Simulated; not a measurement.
# NaSi3BO8 (Reedmergnerite): the cost of one run

Method: DFT PBEsol, scalar-relativistic, plane waves, PAW.

## Step 1: Starting point

It takes space group P-1 (No. 2, triclinic). Conventional cell: a = 6.803 Å, b = 7.197 Å, c = 7.434 Å, α = 115.29°, β = 100.71°, γ = 106.92°. Na (site symmetry 1) has 5 O at 2.38 to 2.49 Å in its first shell of neighbours. Si (site symmetry 1) is surrounded by 4 O at 1.59 to 1.62 Å. Si (site symmetry 1) is surrounded by 4 O at 1.59 to 1.63 Å. Around Si (site symmetry 1) lie 4 O at 1.61 to 1.65 Å. B (site symmetry 1) has 4 O at 1.45 to 1.48 Å in its first shell of neighbours. O (site symmetry 1) has 1 B at 1.48 Å and 1 Si at 1.59 Å in its first shell of neighbours. O (site symmetry 1) has 2 Si at 1.63 to 1.65 Å and 1 Na at 2.40 Å in its first shell of neighbours. Around O (site symmetry 1) lie 1 B at 1.47 Å and 1 Si at 1.59 Å. Only part of the 13 independent sites is listed.

Structure file:

```
Na Si B O
1.0
     6.80300    0.00000    0.00000
    -2.09508    6.88521    0.00000
    -1.38187   -3.73969    6.27474
Na Si B O
2 6 2 16
Direct
  0.86680 0.73390 0.74890
  0.13320 0.26610 0.25110
  0.79030 0.18410 0.80410
  0.20970 0.81590 0.19590
  0.67960 0.19560 0.39860
  0.32040 0.80440 0.60140
  0.64530 0.45090 0.17970
  0.35470 0.54910 0.82030
  0.77830 0.82560 0.14900
  0.22170 0.17440 0.85100
  0.99600 0.85600 0.12880
  0.00400 0.14400 0.87120
  0.72420 0.42590 0.38830
  0.27580 0.57410 0.61170
  0.78740 0.05500 0.25400
  0.21260 0.94500 0.74600
  0.76650 0.34900 0.01840
  0.23350 0.65100 0.98160
  0.72750 0.71740 0.26980
  0.27250 0.28260 0.73020
  0.79300 0.29120 0.65100
  0.20700 0.70880 0.34900
  0.61850 0.69000 0.93000
  0.38150 0.31000 0.07000
  0.58280 0.93960 0.67600
  0.41720 0.06040 0.32400
```

Source of the structure: the Crystallography Open Database.

(A quick probe on a coarse mesh, which set the mesh and smearing, is not shown.)

## Step 3: Relaxing cell and atoms

Contents of input.yaml:

```yaml
crystal:
  lattice:
    - [6.803, 0.0, 0.0]
    - [-2.0950813102, 6.8852127503, 0.0]
    - [-1.3818670241, -3.7396885847, 6.2747427839]
  atoms:
    - { symbol: Na, position: [0.8668, 0.7339, 0.7489] }
    - { symbol: Na, position: [0.1332, 0.2661, 0.2511] }
    - { symbol: Si, position: [0.7903, 0.1841, 0.8041] }
    - { symbol: Si, position: [0.2097, 0.8159, 0.1959] }
    - { symbol: Si, position: [0.6796, 0.1956, 0.3986] }
    - { symbol: Si, position: [0.3204, 0.8044, 0.6014] }
    - { symbol: Si, position: [0.6453, 0.4509, 0.1797] }
    - { symbol: Si, position: [0.3547, 0.5491, 0.8203] }
    - { symbol: B, position: [0.7783, 0.8256, 0.149] }
    - { symbol: B, position: [0.2217, 0.1744, 0.851] }
    - { symbol: O, position: [0.996, 0.856, 0.1288] }
    - { symbol: O, position: [0.004, 0.144, 0.8712] }
    - { symbol: O, position: [0.7242, 0.4259, 0.3883] }
    - { symbol: O, position: [0.2758, 0.5741, 0.6117] }
    - { symbol: O, position: [0.7874, 0.055, 0.254] }
    - { symbol: O, position: [0.2126, 0.945, 0.746] }
    - { symbol: O, position: [0.7665, 0.349, 0.0184] }
    - { symbol: O, position: [0.2335, 0.651, 0.9816] }
    - { symbol: O, position: [0.7275, 0.7174, 0.2698] }
    - { symbol: O, position: [0.2725, 0.2826, 0.7302] }
    - { symbol: O, position: [0.793, 0.2912, 0.651] }
    - { symbol: O, position: [0.207, 0.7088, 0.349] }
    - { symbol: O, position: [0.6185, 0.69, 0.93] }
    - { symbol: O, position: [0.3815, 0.31, 0.07] }
    - { symbol: O, position: [0.5828, 0.9396, 0.676] }
    - { symbol: O, position: [0.4172, 0.0604, 0.324] }
basis:
  ecutwfc: 420
kpoints:
  mp_grid: { grid: [4, 4, 4] }
hamiltonian:
  xc: pbesol
scf:
  occupations: { method: gaussian, width: 0.02 }
output:
  forces: true
  stress: true
  eigenvalues: true
  write_density: true
  write_potential: true
  elf: true
  volumetric_format: npy
relax:
  adjacent_minimum: "off"
  f_tol: 0.005
  max_steps: 80
  cell: { stress_tol: 0.05 }
```

Command:

```console
> dft run input.yaml --threads 8 --pin off --max-ram 22528MiB --backend cpu --events-out ev --progress --plain --runs-dir out
```

**Question.** How long does this run take on 8 threads of Intel Xeon Platinum 8488C (Sapphire Rapids), shared host, and how much memory does it need?

About 3.4 min, with a peak of 2 GiB.
